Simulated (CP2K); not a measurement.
HfB:

```
CELL_PARAMETERS angstrom
3.26683 0.00000 0.00000
1.63342 2.82916 0.00000
1.63342 0.94305 2.66736
ATOMIC_POSITIONS crystal
Hf 0.50000 0.50000 0.50000
B 0.00000 0.00000 0.00000
```

Base run:

* Program: CP2K 2026.2
* Functional: PBEsol
* Potentials or basis: POTENTIAL_UZH Hf GTH-PBE-q12, B GTH-PBE-q3; TZVP-MOLOPT-PBE-GTH basis
* Density cutoff: 6123 eV
* k mesh: 10 × 10 × 10
* Occupations: fermi-dirac, width 0.0259 eV
* Spin: no spin polarisation

Its results: band gap on the k mesh none (metal or under the smearing width); pressure 24.7 GPa.

The run is repeated on the same cell with these changes: functional from PBEsol to PBE; occupations from fermi-dirac, width 0.0259 eV to fermi-dirac, width 0.05 eV. What comes out?

Band gap on the k mesh none (metal or under the smearing width); pressure 29.3 GPa.

Caveats: spin-orbit coupling is left out, which moves the levels of the heavy elements; the basis of atomic orbitals isn't converged, which shifts pressures, moduli and gaps; so large a pressure means that the cell lies far from this level's equilibrium, or that cutoff or potentials fall short (some runs); the potentials were made for another functional, which shifts forces and pressure (some runs); the pressure on the cell as given is tens of GPa (some runs).

Wall time of the runs with 2 atoms in the input: PBE band structure, 75 s; PBEsol band structure, 78 s. They ran on one thread of Arm Neoverse V2. Launch command: `OMP_NUM_THREADS=1 cp2k.psmp -i hfb_bands.inp -o hfb_bands.out`. The times give a sense of scale, and aren't a controlled comparison. The hosts were shared with other jobs.
